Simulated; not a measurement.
# SiAgPt5: one candidate structure, part 3 of 4

Where does SiAgPt5 go from the start given, structure listed in a database for this formula (P4/mmm, No. 123)?

DFT r2SCAN, scalar-relativistic, plane waves, PAW. The steps go on from the part before.

## Step 4: Relaxing cell and atoms

File input.yaml:

```yaml
crystal:
  lattice:
    - [3.9344491632, 0.0, 0.0]
    - [0.0, 3.9344491632, 0.0]
    - [0.0, 0.0, 7.0467506049]
  atoms:
    - { symbol: Si, position: [0.0, 0.0, 0.5] }
    - { symbol: Ag, position: [0.5, 0.5, 0.0] }
    - { symbol: Pt, position: [0.0, 0.5, 0.2965263358] }
    - { symbol: Pt, position: [0.0, 0.5, 0.7034736642] }
    - { symbol: Pt, position: [0.5, 0.0, 0.2965263358] }
    - { symbol: Pt, position: [0.5, 0.0, 0.7034736642] }
    - { symbol: Pt, position: [0.0, 0.0, 0.0] }
basis:
  ecutwfc: 500
kpoints:
  mp_grid: { grid: [10, 10, 6] }
hamiltonian:
  xc: r2scan
scf:
  occupations: { method: gaussian, width: 0.1 }
output:
  forces: true
  stress: true
  eigenvalues: true
relax:
  adjacent_minimum: "off"
  f_tol: 0.01
  max_steps: 80
  cell: { stress_tol: 0.05 }
```

Run with:

```bash
dft run input.yaml --threads 1 --pin off --max-ram 2560MiB --backend cpu --events-out ev --progress --plain --runs-dir out
```

The program printed:

```text
Warning: RAYON_NUM_THREADS=1 ignored (pool sized by the plan → 1); use --threads N
Engine: dft, x86_64-unknown-linux-gnu
Pseudopotentials: kind: paw
Pseudopotential: Si, paw, valence charge 4, recommended cutoff 500 eV (meta_gga), Si.paw
Pseudopotential: Ag, paw, valence charge 19, recommended cutoff 500 eV (meta_gga), Ag.paw
Pseudopotential: Pt, paw, valence charge 18, recommended cutoff 500 eV (meta_gga), Pt.paw
Functional definition: r2SCAN
  parameter k0 = 0.174
  parameter k1 = 0.065
  parameter a1 = 4.9479
  exchange = r2scan_x(k0 = k0, k1 = k1, a1 = a1)
  correlation = r2scan_c
Crystal: 7 atoms, lattice volume = 109.083 Å³
Basis set: ecut = 500 eV, 2785 PW (Γ), exchange–correlation on 120×120×216 points (64 copies of the dense FFT grid, shifted against one another)
Bands: 68, of which v1, the nominal top of the filled ones, is band 57 counted from 1 (56 counted from 0)
Symmetry: 16 space group operations
Space group: P4/mmm (ITA 123), of the structure as read, at distance tolerance 4.8e-5 Å
k-points: 84 of 600
Non-local potential: Si, projectors of the file, l = 0: 2, l = 1: 2, l = 2: 2
Non-local potential: Ag, projectors of the file, l = 0: 3, l = 1: 2, l = 2: 2, l = 3: 1
Non-local potential: Pt, projectors of the file, l = 0: 3, l = 1: 2, l = 2: 2, l = 3: 1
PAW form: soft (Blöchl's): semilocal exchange-correlation on the pseudo side does not see the compensation charge
PAW frozen core: Si, regenerated for the run's functional (the file was generated under x = pbe(κ = 0.804, μ = 0.2195149727645171), c = pbe(β = 0.06672455060314922))
PAW frozen core: Ag, regenerated for the run's functional (the file was generated under x = pbe(κ = 0.804, μ = 0.2195149727645171), c = pbe(β = 0.06672455060314922))
PAW frozen core: Pt, regenerated for the run's functional (the file was generated under x = pbe(κ = 0.804, μ = 0.2195149727645171), c = pbe(β = 0.06672455060314922))
PAW one-centre angular grid: Si, 302 points (default); XC on 160 Gauss nodes
PAW one-centre angular grid: Ag, 590 points (default); XC on 160 Gauss nodes
PAW one-centre angular grid: Pt, 590 points (default); XC on 160 Gauss nodes
Initial density: superposition of atomic densities (neutral atoms: chi_scale 0, normalization atom), corrected by the library's trained network
Initial wavefunctions: pseudopotential atomic-orbital guess
Functional: x = r2scan, c = r2scan; τ floored in thin density (d = 2e-4 eV/Å³)
SCF iter   1: F=—  HF=-70929.167877 eV  |F-HF|=—  |Δ(HF+E_count)|=         —  Δρ=1.61e-2  dr2=3.27e-1  dr2_τ=8.74e-2  ethr=1.77e-3  ⟨swp⟩=5.9  Hψ=21351  notcnv=0  defer=62
preconditioner: auto → Kerker (q_TF=auto, 2.744 Å⁻¹)  [metal: Δε(μ)=0.012 eV  Ē_g=9.247 eV  σ=0.100 eV  W_gap=0.07  n_scr=38 (ndim 8)  ℏωp=28.7 eV  f_vac=0.005  D(μ)=5.26/eV (n_scr^D=46)]
SCF iter   2: F=—  HF=-70929.158746 eV  |F-HF|=—  |Δ(HF+E_count)|=   9.13e-3  Δρ=5.98e-3  dr2=3.81e-2  dr2_τ=8.33e-3  ethr=2.89e-4  ⟨swp⟩=2.5  Hψ=9237  notcnv=0  defer=378
SCF iter   3: F=—  HF=-70929.159233 eV  |F-HF|=—  |Δ(HF+E_count)|=   4.87e-4  Δρ=2.27e-3  dr2=4.70e-3  dr2_τ=2.82e-4  ethr=3.37e-5  ⟨swp⟩=2.0  Hψ=7590  notcnv=0  defer=378
SCF iter   4: F=—  HF=-70929.159853 eV  |F-HF|=—  |Δ(HF+E_count)|=   6.20e-4  Δρ=7.37e-4  dr2=7.11e-4  dr2_τ=1.88e-4  ethr=4.16e-6  ⟨swp⟩=2.0  Hψ=8029  notcnv=0  defer=378
SCF iter   5: F=—  HF=-70929.159888 eV  |F-HF|=—  |Δ(HF+E_count)|=   3.50e-5  Δρ=2.74e-4  dr2=1.17e-4  dr2_τ=7.92e-6  ethr=6.29e-7  ⟨swp⟩=2.0  Hψ=8265  notcnv=0  defer=378
SCF iter   6: F=—  HF=-70929.159913 eV  |F-HF|=—  |Δ(HF+E_count)|=   2.50e-5  Δρ=1.13e-4  dr2=2.59e-5  dr2_τ=1.01e-6  ethr=1.03e-7  ⟨swp⟩=2.1  Hψ=7825  notcnv=0  defer=378
SCF iter   7: F=—  HF=-70929.159917 eV  |F-HF|=—  |Δ(HF+E_count)|=   3.78e-6  Δρ=5.68e-5  dr2=5.89e-6  dr2_τ=2.78e-7  ethr=2.30e-8  ⟨swp⟩=2.0  Hψ=9000  notcnv=0  defer=378
SCF iter   8: F=—  HF=-70929.159916 eV  |F-HF|=—  |Δ(HF+E_count)|=   3.77e-7  Δρ=2.22e-5  dr2=7.17e-7  dr2_τ=2.85e-8  ethr=5.21e-9  ⟨swp⟩=2.0  Hψ=9452  notcnv=0  defer=378
SCF iter   9: F=-70929.159916 eV  HF=-70929.159916 eV  |F-HF|=5.16e-8  |Δ(HF+E_count)|=   2.70e-8  Δρ=4.95e-6  dr2=9.14e-8  dr2_τ=3.65e-9  ethr=8.85e-11  ⟨swp⟩=8.4  Hψ=28175  notcnv=0
SCF 1 converged in 9 iterations: F = -70929.159916 eV  dr2 = 9.14e-8
relax step   1: F+E_penalty+E_count = -70929.15991611 eV  Δ(F+E_penalty+E_count) = +0.000e0 eV  max|allowed force component| = 5.776e-2 eV/Å  Δτ_max = 0.0000 Å  P = +0.597 GPa  Ω = 109.083 Å³  (9 SCF iters, dr2 threshold 1.00e-7 eV, accepted)
Crystal: 7 atoms, lattice volume = 109.646 Å³
Initial density: handed on by an earlier stage of this run
Initial wavefunctions: those handed on with the density
iter 1 solved again at ethr=1.18e-6 eV; its pass at ethr=3.10e-3 eV (dr2=1.33e-3 eV) is discarded
SCF iter   1: F=—  HF=-70929.144762 eV  |F-HF|=—  |Δ(HF+E_count)|=         —  Δρ=1.22e-3  dr2=1.51e-3  dr2_τ=2.02e-2  ethr=1.18e-6  ⟨swp⟩=2.1  Hψ=27612  notcnv=0
preconditioner: auto → Kerker (q_TF=auto, 2.742 Å⁻¹)  [metal: Δε(μ)=0.008 eV  Ē_g=9.141 eV  σ=0.100 eV  W_gap=0.04  n_scr=38 (ndim 8)  ℏωp=28.6 eV  f_vac=0.006  D(μ)=5.33/eV (n_scr^D=46)]
SCF iter   2: F=—  HF=-70929.161968 eV  |F-HF|=—  |Δ(HF+E_count)|=   1.72e-2  Δρ=7.25e-4  dr2=3.52e-4  dr2_τ=6.34e-5  ethr=1.18e-6  ⟨swp⟩=2.0  Hψ=10081  notcnv=0
SCF iter   3: F=—  HF=-70929.161981 eV  |F-HF|=—  |Δ(HF+E_count)|=   1.34e-5  Δρ=4.07e-4  dr2=1.42e-4  dr2_τ=8.24e-6  ethr=3.12e-7  ⟨swp⟩=1.1  Hψ=5723  notcnv=0
SCF iter   4: F=—  HF=-70929.161990 eV  |F-HF|=—  |Δ(HF+E_count)|=   9.02e-6  Δρ=1.72e-4  dr2=3.97e-5  dr2_τ=6.26e-6  ethr=1.26e-7  ⟨swp⟩=2.2  Hψ=9213  notcnv=0
SCF iter   5: F=—  HF=-70929.161987 eV  |F-HF|=—  |Δ(HF+E_count)|=   3.38e-6  Δρ=3.30e-5  dr2=1.65e-6  dr2_τ=8.04e-8  ethr=3.51e-8  ⟨swp⟩=2.2  Hψ=7837  notcnv=0
SCF iter   6: F=-70929.161987 eV  HF=-70929.161987 eV  |F-HF|=7.57e-8  |Δ(HF+E_count)|=   1.19e-7  Δρ=9.71e-6  dr2=2.23e-7  dr2_τ=1.06e-8  ethr=6.19e-10  ⟨swp⟩=5.4  Hψ=21954  notcnv=0
SCF 2 converged in 6 iterations: F = -70929.161987 eV  dr2 = 2.23e-7
relax step   2: F+E_penalty+E_count = -70929.16198673 eV  Δ(F+E_penalty+E_count) = -2.071e-3 eV  max|allowed force component| = 2.717e-2 eV/Å  Δτ_max = 0.0011 Å  P = -0.472 GPa  Ω = 109.646 Å³  energy of the carried Pulay correction = -2.460e-4 eV  (6 SCF iters, dr2 threshold 7.00e-7 eV, accepted)
Crystal: 7 atoms, lattice volume = 109.340 Å³
iter 1 solved again at ethr=2.87e-7 eV; its pass at ethr=3.10e-3 eV (dr2=3.24e-4 eV) is discarded
SCF iter   1: F=—  HF=-70929.157802 eV  |F-HF|=—  |Δ(HF+E_count)|=         —  Δρ=5.65e-4  dr2=3.09e-4  dr2_τ=8.98e-3  ethr=2.87e-7  ⟨swp⟩=2.1  Hψ=22579  notcnv=0
preconditioner: auto → Kerker (q_TF=auto, 2.743 Å⁻¹)  [metal: Δε(μ)=0.011 eV  Ē_g=9.156 eV  σ=0.100 eV  W_gap=0.06  n_scr=38 (ndim 8)  ℏωp=28.6 eV  f_vac=0.006  D(μ)=5.35/eV (n_scr^D=46)]
SCF iter   2: F=—  HF=-70929.162663 eV  |F-HF|=—  |Δ(HF+E_count)|=   4.86e-3  Δρ=2.97e-4  dr2=7.90e-5  dr2_τ=2.48e-5  ethr=2.73e-7  ⟨swp⟩=2.0  Hψ=10460  notcnv=0
SCF iter   3: F=—  HF=-70929.162662 eV  |F-HF|=—  |Δ(HF+E_count)|=   1.10e-6  Δρ=1.89e-4  dr2=3.41e-5  dr2_τ=2.02e-6  ethr=6.99e-8  ⟨swp⟩=1.1  Hψ=5720  notcnv=0
SCF iter   4: F=—  HF=-70929.162663 eV  |F-HF|=—  |Δ(HF+E_count)|=   9.42e-7  Δρ=3.97e-5  dr2=1.93e-6  dr2_τ=7.67e-7  ethr=3.02e-8  ⟨swp⟩=2.0  Hψ=8190  notcnv=0
SCF iter   5: F=-70929.162663 eV  HF=-70929.162663 eV  |F-HF|=3.00e-7  |Δ(HF+E_count)|=   1.37e-8  Δρ=1.95e-5  dr2=4.54e-7  dr2_τ=6.04e-8  ethr=6.19e-10  ⟨swp⟩=5.0  Hψ=21814  notcnv=0
SCF 3 converged in 5 iterations: F = -70929.162663 eV  dr2 = 4.54e-7
relax step   3: F+E_penalty+E_count = -70929.16266275 eV  Δ(F+E_penalty+E_count) = -6.760e-4 eV  max|allowed force component| = 5.846e-3 eV/Å  Δτ_max = 0.0030 Å  P = +0.095 GPa  Ω = 109.340 Å³  energy of the carried Pulay correction = -1.127e-4 eV  (5 SCF iters, dr2 threshold 7.00e-7 eV, accepted)
Crystal: 7 atoms, lattice volume = 109.386 Å³
iter 1 solved again at ethr=6.34e-9 eV; its pass at ethr=3.10e-3 eV (dr2=7.16e-6 eV) is discarded
SCF iter   1: F=—  HF=-70929.162500 eV  |F-HF|=—  |Δ(HF+E_count)|=         —  Δρ=1.06e-4  dr2=6.15e-6  dr2_τ=3.21e-4  ethr=6.34e-9  ⟨swp⟩=3.0  Hψ=23972  notcnv=0
preconditioner: auto → Kerker (q_TF=auto, 2.743 Å⁻¹)  [metal: Δε(μ)=0.011 eV  Ē_g=9.162 eV  σ=0.100 eV  W_gap=0.06  n_scr=38 (ndim 8)  ℏωp=28.6 eV  f_vac=0.006  D(μ)=5.34/eV (n_scr^D=46)]
SCF iter   2: F=—  HF=-70929.162672 eV  |F-HF|=—  |Δ(HF+E_count)|=   1.72e-4  Δρ=7.06e-5  dr2=2.99e-6  dr2_τ=5.05e-7  ethr=5.44e-9  ⟨swp⟩=2.0  Hψ=10474  notcnv=0
SCF iter   3: F=—  HF=-70929.162672 eV  |F-HF|=—  |Δ(HF+E_count)|=   3.08e-8  Δρ=4.18e-5  dr2=9.94e-7  dr2_τ=8.20e-8  ethr=2.65e-9  ⟨swp⟩=1.1  Hψ=5717  notcnv=0
SCF iter   4: F=—  HF=-70929.162672 eV  |F-HF|=—  |Δ(HF+E_count)|=   9.88e-8  Δρ=6.89e-6  dr2=5.14e-8  dr2_τ=1.79e-8  ethr=8.80e-10  ⟨swp⟩=2.0  Hψ=8388  notcnv=0
SCF iter   5: F=-70929.162672 eV  HF=-70929.162672 eV  |F-HF|=3.48e-9  |Δ(HF+E_count)|=  5.82e-11  Δρ=2.50e-6  dr2=7.74e-9  dr2_τ=2.05e-9  ethr=3.23e-11  ⟨swp⟩=4.0  Hψ=18124  notcnv=0
SCF 4 converged in 5 iterations: F = -70929.162672 eV  dr2 = 7.74e-9
relax step   4: F+E_penalty+E_count = -70929.16267237 eV  Δ(F+E_penalty+E_count) = -9.620e-6 eV  max|allowed force component| = 8.000e-4 eV/Å  Δτ_max = 0.0006 Å  P = +0.005 GPa  Ω = 109.386 Å³  energy of the carried Pulay correction = -1.325e-4 eV  (5 SCF iters, dr2 threshold 3.65e-8 eV, accepted)
Initial wavefunctions: pseudopotential atomic-orbital guess (no wavefunctions were taken with the density)
iter 1 solved again at ethr=2.97e-7 eV; its pass at ethr=3.10e-3 eV (dr2=3.36e-4 eV) is discarded
SCF iter   1: F=—  HF=-70929.162745 eV  |F-HF|=—  |Δ(HF+E_count)|=         —  Δρ=1.05e-4  dr2=2.57e-7  dr2_τ=4.83e-7  ethr=2.97e-7  ⟨swp⟩=3.3  Hψ=34702  notcnv=0
eigensolver tolerance schedule: the retry pair's looser diagonalisation over-reported the residual by 1305.21 of it (diagonalisation noise at 0.14 of the residual, at the tolerance the schedule requests for it); recorded, not acted on — ethr = c·dr2/N_el stays at c = 1.0e-1
preconditioner: auto → Kerker (q_TF=auto, 2.743 Å⁻¹)  [metal: Δε(μ)=0.011 eV  Ē_g=9.153 eV  σ=0.100 eV  W_gap=0.06  n_scr=38 (ndim 8)  ℏωp=28.6 eV  f_vac=0.006  D(μ)=5.34/eV (n_scr^D=46)]
SCF iter   2: F=—  HF=-70929.162809 eV  |F-HF|=—  |Δ(HF+E_count)|=   6.34e-5  Δρ=5.33e-5  dr2=6.53e-8  dr2_τ=1.07e-6  ethr=2.28e-10  ⟨swp⟩=3.0  Hψ=11261  notcnv=0
SCF iter   3: F=—  HF=-70929.162830 eV  |F-HF|=—  |Δ(HF+E_count)|=   2.09e-5  Δρ=2.11e-6  dr2=3.10e-9  dr2_τ=1.65e-9  ethr=5.78e-11  ⟨swp⟩=2.0  Hψ=8458  notcnv=0
SCF iter   4: F=—  HF=-70929.162830 eV  |F-HF|=—  |Δ(HF+E_count)|=   1.50e-8  Δρ=7.71e-7  dr2=4.52e-10  dr2_τ=1.08e-10  ethr=2.74e-12  ⟨swp⟩=2.0  Hψ=8095  notcnv=0
SCF iter   5: F=—  HF=-70929.162830 eV  |F-HF|=—  |Δ(HF+E_count)|=   1.69e-9  Δρ=2.57e-7  dr2=1.38e-10  dr2_τ=1.40e-11  ethr=1.00e-12  ⟨swp⟩=5.6  Hψ=20218  notcnv=0
SCF iter   6: F=-70929.162830 eV  HF=-70929.162830 eV  |F-HF|=4.37e-11  |Δ(HF+E_count)|=  2.91e-11  Δρ=1.52e-7  dr2=2.96e-11  dr2_τ=3.89e-12  ethr=1.00e-12  ⟨swp⟩=4.0  Hψ=17333  notcnv=0
SCF 5 converged in 6 iterations: F = -70929.162830 eV  dr2 = 2.96e-11
relax step   5: F+E_penalty+E_count = -70929.16282967 eV  Δ(F+E_penalty+E_count) = -1.573e-4 eV  max|allowed force component| = 7.862e-4 eV/Å  Δτ_max = 0.0000 Å  P = +0.006 GPa  Ω = 109.386 Å³  stress off target by 6.44e-3 GPa  SCF on the basis re-selected at this cell (its energy is not comparable with the rows above)  (6 SCF iters)
basis re-selected at this cell: Δ(F+E_penalty+E_count) = -1.573e-4 eV, ΔP = +0.001 GPa vs the last step (what re-selecting the basis moved, of the pressure what is left beyond the Pulay correction that the steps carried, after the strain that the cell walked since its last selection, with what the two solves' SCF thresholds leave and, on support functions, any second-order correction that the steps lacked; it is no measure of the basis error at this ecutwfc). This SCF's stress stands 6.44e-3 GPa from its target on what of the cell is left free (relax.cell.stress_tol is 5.00e-2 GPa) and its largest allowed force component is 7.86e-4 eV/Å (relax.f_tol is 1.00e-2 eV/Å): within both
SCF converged after 6 iterations
Free energy (F): -70929.162830 eV
Harris-Foulkes:  -70929.162830 eV  (|F-HF|=4.37e-11)
Internal energy: -70929.136140 eV  (E = F + TS)
E sigma→0 (E₀):  -70929.149485 eV
Entropy (-TS):   -0.026690 eV (-3.813 meV/atom)
Fermi energy:    19.500928 eV
--- Per-component energies (eV) ---
  E_band       = -1182.820375
  E_kinetic    = 3767.969721
  E_local      = -11172.141820  (includes V_loc(G=0)·N_el)
  E_nonlocal   = 1115.415840
  E_hartree    = 4451.267515
  E_xc         = -1484.207316
  E_vxc        = -2006.705850  (∫ρ·V_xc dr)
  E_paw        = -51842.173058  (= ΣΔE_a)
  E_vpaw       = -1919.613959  (= ΣTr[D̂ρ^β])
  E_aug_tail   = 0.000769  (compensation charges beyond the density's cutoff)
  E_vtau       = 129.720170  (kinetic-family band-sum trace: ∫τ·v_τ [+ j·A + Jᵃ·Aᵃ] dr)
  E_ewald      = -15763.524575
  E_core_change = -1.743216  (= ΣΔE_core)
  E_smearing   = -0.026690  (= −TS)
  E_closure    = -0.000000  (closes the sum)
  Σ components = -70929.162830   (vs F -70929.162830, Δ=0.00e0)
--- Forces (eV/Å), atoms counted from 1 ---
  atom   1  Si     0.00000000    -0.00000000     0.00000000
  atom   2  Ag    -0.00000000     0.00000000     0.00000000
  atom   3  Pt    -0.00000000    -0.00000000    -0.00078618
  atom   4  Pt     0.00000000     0.00000000     0.00078618
  atom   5  Pt     0.00000000     0.00000000    -0.00078618
  atom   6  Pt    -0.00000000    -0.00000000     0.00078618
  atom   7  Pt     0.00000000    -0.00000000     0.00000000
  max |Σ_I F_I| component: 1.39e-17 eV/Å
--- Stress (GPa, compression-positive) ---
        0.006132      -0.000000       0.000000
       -0.000000       0.006132       0.000000
        0.000000       0.000000       0.006439
  P = ⅓ Tr σ = 0.0062 GPa (0.062 kbar)
--- Band table (eV; the first three rows and the last of 84) ---
  k-point 0: bands = ["-80.7569", "-80.7533", "-80.7317", "-80.7282", "-80.1203", "-74.6313", "-37.2526", "-37.2526", "-37.2479", "-34.6031", "-34.6031", "-34.5907", "-34.5907", "-34.4278", "-34.3726", "-34.3481", "-34.2860", "-34.2184", "-34.2184", "-34.2117", "-34.2117", "-33.8027", "-33.7531", "-33.7531", "7.8408", "11.1725", "12.3714", "13.2759", "13.3033", "13.4158", "13.6434", "13.6434", "13.9259", "13.9259", "14.0649", "14.0955", "14.2276", "14.6921", "16.1138", "16.1138", "16.2333", "16.4481", "17.1401", "17.1401", "17.5682", "17.8394", "18.0298", "18.1286", "18.1286", "18.6003", "18.7294", "18.7803", "18.8611", "18.8611", "19.1453", "20.2092", "20.2531", "20.4958", "20.4958", "23.5615", "25.0324", "25.5279", "25.9542", "25.9542", "27.6627", "27.6627", "27.8652", "28.2827"]
  k-point 1: bands = ["-80.7569", "-80.7533", "-80.7317", "-80.7282", "-80.1203", "-74.6313", "-37.2526", "-37.2526", "-37.2479", "-34.6025", "-34.6025", "-34.5913", "-34.5913", "-34.4305", "-34.3725", "-34.3449", "-34.2861", "-34.2184", "-34.2184", "-34.2116", "-34.2116", "-33.8033", "-33.7530", "-33.7530", "7.8894", "10.9554", "12.4752", "13.3327", "13.3339", "13.4070", "13.4070", "13.4423", "13.9886", "14.1467", "14.1637", "14.2747", "14.2747", "14.7479", "16.0436", "16.0436", "16.2873", "16.2905", "17.2791", "17.2791", "17.5440", "17.8016", "17.8016", "17.8377", "18.0512", "18.6523", "18.6857", "18.6974", "18.6974", "19.0992", "19.1462", "20.2094", "20.2530", "20.9980", "20.9980", "22.9960", "25.0351", "25.3849", "25.3849", "25.7141", "27.9893", "28.1414", "28.1414", "28.4657"]
  k-point 2: bands = ["-80.7569", "-80.7533", "-80.7317", "-80.7282", "-80.1203", "-74.6313", "-37.2526", "-37.2526", "-37.2479", "-34.6011", "-34.6011", "-34.5928", "-34.5928", "-34.4354", "-34.3721", "-34.3389", "-34.2864", "-34.2186", "-34.2186", "-34.2114", "-34.2114", "-33.8044", "-33.7530", "-33.7530", "7.9978", "10.5848", "12.6461", "13.1987", "13.1987", "13.4126", "13.4652", "13.5096", "13.7989", "13.9989", "14.2458", "14.7814", "14.7814", "14.8314", "15.8935", "15.8935", "15.9555", "16.4094", "17.2092", "17.2092", "17.6081", "17.6081", "17.6775", "17.7544", "18.3059", "18.3891", "18.3891", "18.6059", "18.7377", "19.1478", "19.5185", "20.2097", "20.2526", "22.0056", "22.0056", "22.0361", "24.3280", "24.3280", "25.0406", "25.9267", "28.3292", "28.6022", "28.9155", "28.9155"]
  k-point 83: bands = ["-80.7441", "-80.7441", "-80.7407", "-80.7407", "-80.1203", "-74.6313", "-37.2552", "-37.2552", "-37.2479", "-34.7214", "-34.6994", "-34.4093", "-34.4079", "-34.4012", "-34.4012", "-34.3988", "-34.3988", "-34.3180", "-34.3180", "-34.1207", "-34.1143", "-33.8065", "-33.7502", "-33.7502", "9.8243", "12.1310", "12.1310", "13.1135", "14.0358", "14.0384", "14.0384", "14.4294", "14.8213", "14.8213", "14.8658", "15.1322", "15.1714", "15.1714", "15.4254", "15.5915", "16.4878", "16.7226", "16.7226", "16.8032", "16.8032", "16.8691", "16.9753", "16.9753", "17.0050", "17.8810", "17.8810", "17.9377", "18.1523", "18.7703", "18.9931", "19.1870", "19.6873", "21.1219", "21.1219", "21.4488", "21.4488", "21.9080", "25.0805", "26.4477", "26.4477", "27.1577", "27.1577", "27.4053"]
--- Relaxed structure (4 steps of the walk, 4 accepted, 1 SCFs on fresh bases) ---
  F+E_penalty+E_count = -70929.16282967 eV   max|allowed force component| = 7.862e-4 eV/Å   (the final SCF, on the basis selected at the relaxed cell)
  cell:  # Å, volume = 109.3859 Å³
    - [3.927545730138949, -1.1101207094896836e-33, -1.9228876575089165e-33]
    - [-1.1101207094896836e-33, 3.927545730138949, -4.757660183527216e-34]
    - [-3.4439661567986835e-33, -8.521153377646227e-34, 7.091185889554374]
  atoms:
    - { symbol: Si, position: [8.506879323685013e-34, 1.1343006559904945e-35, 0.5000000000000001] }
    - { symbol: Ag, position: [0.5, 0.5, 1.3187867713077752e-20] }
    - { symbol: Pt, position: [2.1155970603406115e-34, 0.5, 0.2960205123547827] }
    - { symbol: Pt, position: [1.9932209751187606e-34, 0.5, 0.7039794876452174] }
    - { symbol: Pt, position: [0.5, 6.945115997244623e-36, 0.2960205123547827] }
    - { symbol: Pt, position: [0.5, 6.945115997244687e-36, 0.7039794876452174] }
    - { symbol: Pt, position: [-7.372612812807579e-34, -8.49530413035627e-36, 1.318786771307775e-20] }
```

Wall time 3.9 min (1 thread of Intel Xeon Platinum 8488C (Sapphire Rapids), shared host); peak memory 1 GiB.

Relaxation path:

```csv
step,E - E(step 1) (eV/cell),largest force component (eV/Å),pressure (GPa),volume (Å³)
1,0.0000,0.0578,0.60,109.08
2,-0.0021,0.0272,-0.47,109.65
3,-0.0027,0.0058,0.09,109.34
4,-0.0028,0.0008,0.01,109.39
5,-0.0029,0.0008,0.01,109.39
```

Step 1 is the start. Step 5 repeats the geometry before it on a plane-wave basis chosen anew for that cell, so its energy need not be comparable with the rows above.

|  | before | after | change |
| --- | --- | --- | --- |
| a (Å) | 3.934 | 3.928 | -0.2 % |
| b (Å) | 3.934 | 3.928 | -0.2 % |
| c (Å) | 7.047 | 7.091 | +0.6 % |
| volume (Å³/atom) | 15.58 | 15.63 | +0.3 % |
| shortest distance (Å) | 2.434 | 2.439 | +0.2 % |
| space group (0.01 Å) | P4/mmm | P4/mmm | same |

Forces and stress were held to the start's 16 operations: a distortion of lower symmetry was not tested.

[end of part 3 of 4]
